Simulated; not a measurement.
Program: an electronic-structure code.

The input (input.yaml):

```yaml
crystal:
  lattice:
    - [0.0, 4.144, 4.144]
    - [4.144, 0.0, 4.144]
    - [4.144, 4.144, 0.0]
  atoms:
    - { symbol: Mg, position: [-0.00424294, -0.01885908, 0.04057261] }
    - { symbol: O, position: [0.24050241, 0.26274351, 0.22100138] }
    - { symbol: Mg, position: [-0.00577851, -0.01409079, 0.47973201] }
    - { symbol: O, position: [0.27793985, 0.23088839, 0.74794069] }
    - { symbol: Mg, position: [0.0094812, 0.51066715, -0.00321791] }
    - { symbol: O, position: [0.2501118, 0.7537336, 0.25816325] }
    - { symbol: Mg, position: [-0.0148364, 0.56349373, 0.48039608] }
    - { symbol: O, position: [0.25447202, 0.7233335, 0.774625] }
    - { symbol: Mg, position: [0.5011124, 0.02115693, -0.02196346] }
    - { symbol: O, position: [0.74518347, 0.25088965, 0.25463507] }
    - { symbol: Mg, position: [0.5427591, -0.01996067, 0.49615515] }
    - { symbol: O, position: [0.72038528, 0.2567841, 0.75640852] }
    - { symbol: Mg, position: [0.48638809, 0.49734799, 0.00805799] }
    - { symbol: O, position: [0.74898057, 0.73197563, 0.24774945] }
    - { symbol: Mg, position: [0.49913355, 0.49313136, 0.50522368] }
    - { symbol: O, position: [0.73698089, 0.72342404, 0.76516778] }
    - { symbol: Na, position: [0.11673786, 0.13641902, 0.63114411] }
total_charge: 1
basis:
  ecutwfc: 420.0
kpoints:
  mp_grid: { grid: [2, 2, 2] }
hamiltonian:
  xc: pbe
  pseudopotentials: { kind: paw, paw: { folder: soft_1 } }
scf:
  occupations: { method: fermi_dirac, width: 0.02 }
  lower_state_search: "off"
  max_iter: 94
md:
  timestep: 1
  n_steps: 25
  ensemble: nvt_langevin
  initial_velocities: maxwell_boltzmann
  seed: 958781
  friction: 0.01
```

Command:

```bash
$ dft run input.yaml --threads 1 --pin off --max-ram 3072MiB --backend cpu --events-out ev --progress --plain --runs-dir out
```

Q: What happens when this is run?

A: The program refused the input.

```
Error: invalid value for `md.temperature`: is required — the nvt_* ensembles, npt_langevin and the maxwell_boltzmann velocity draw need a target temperature in K
```

Time and hardware: the PBE dynamics run behind this (17 atoms in its input) lasted 0.03 s of wall time on one thread of Arm Neoverse V1. The host was shared, and the program was a development build.
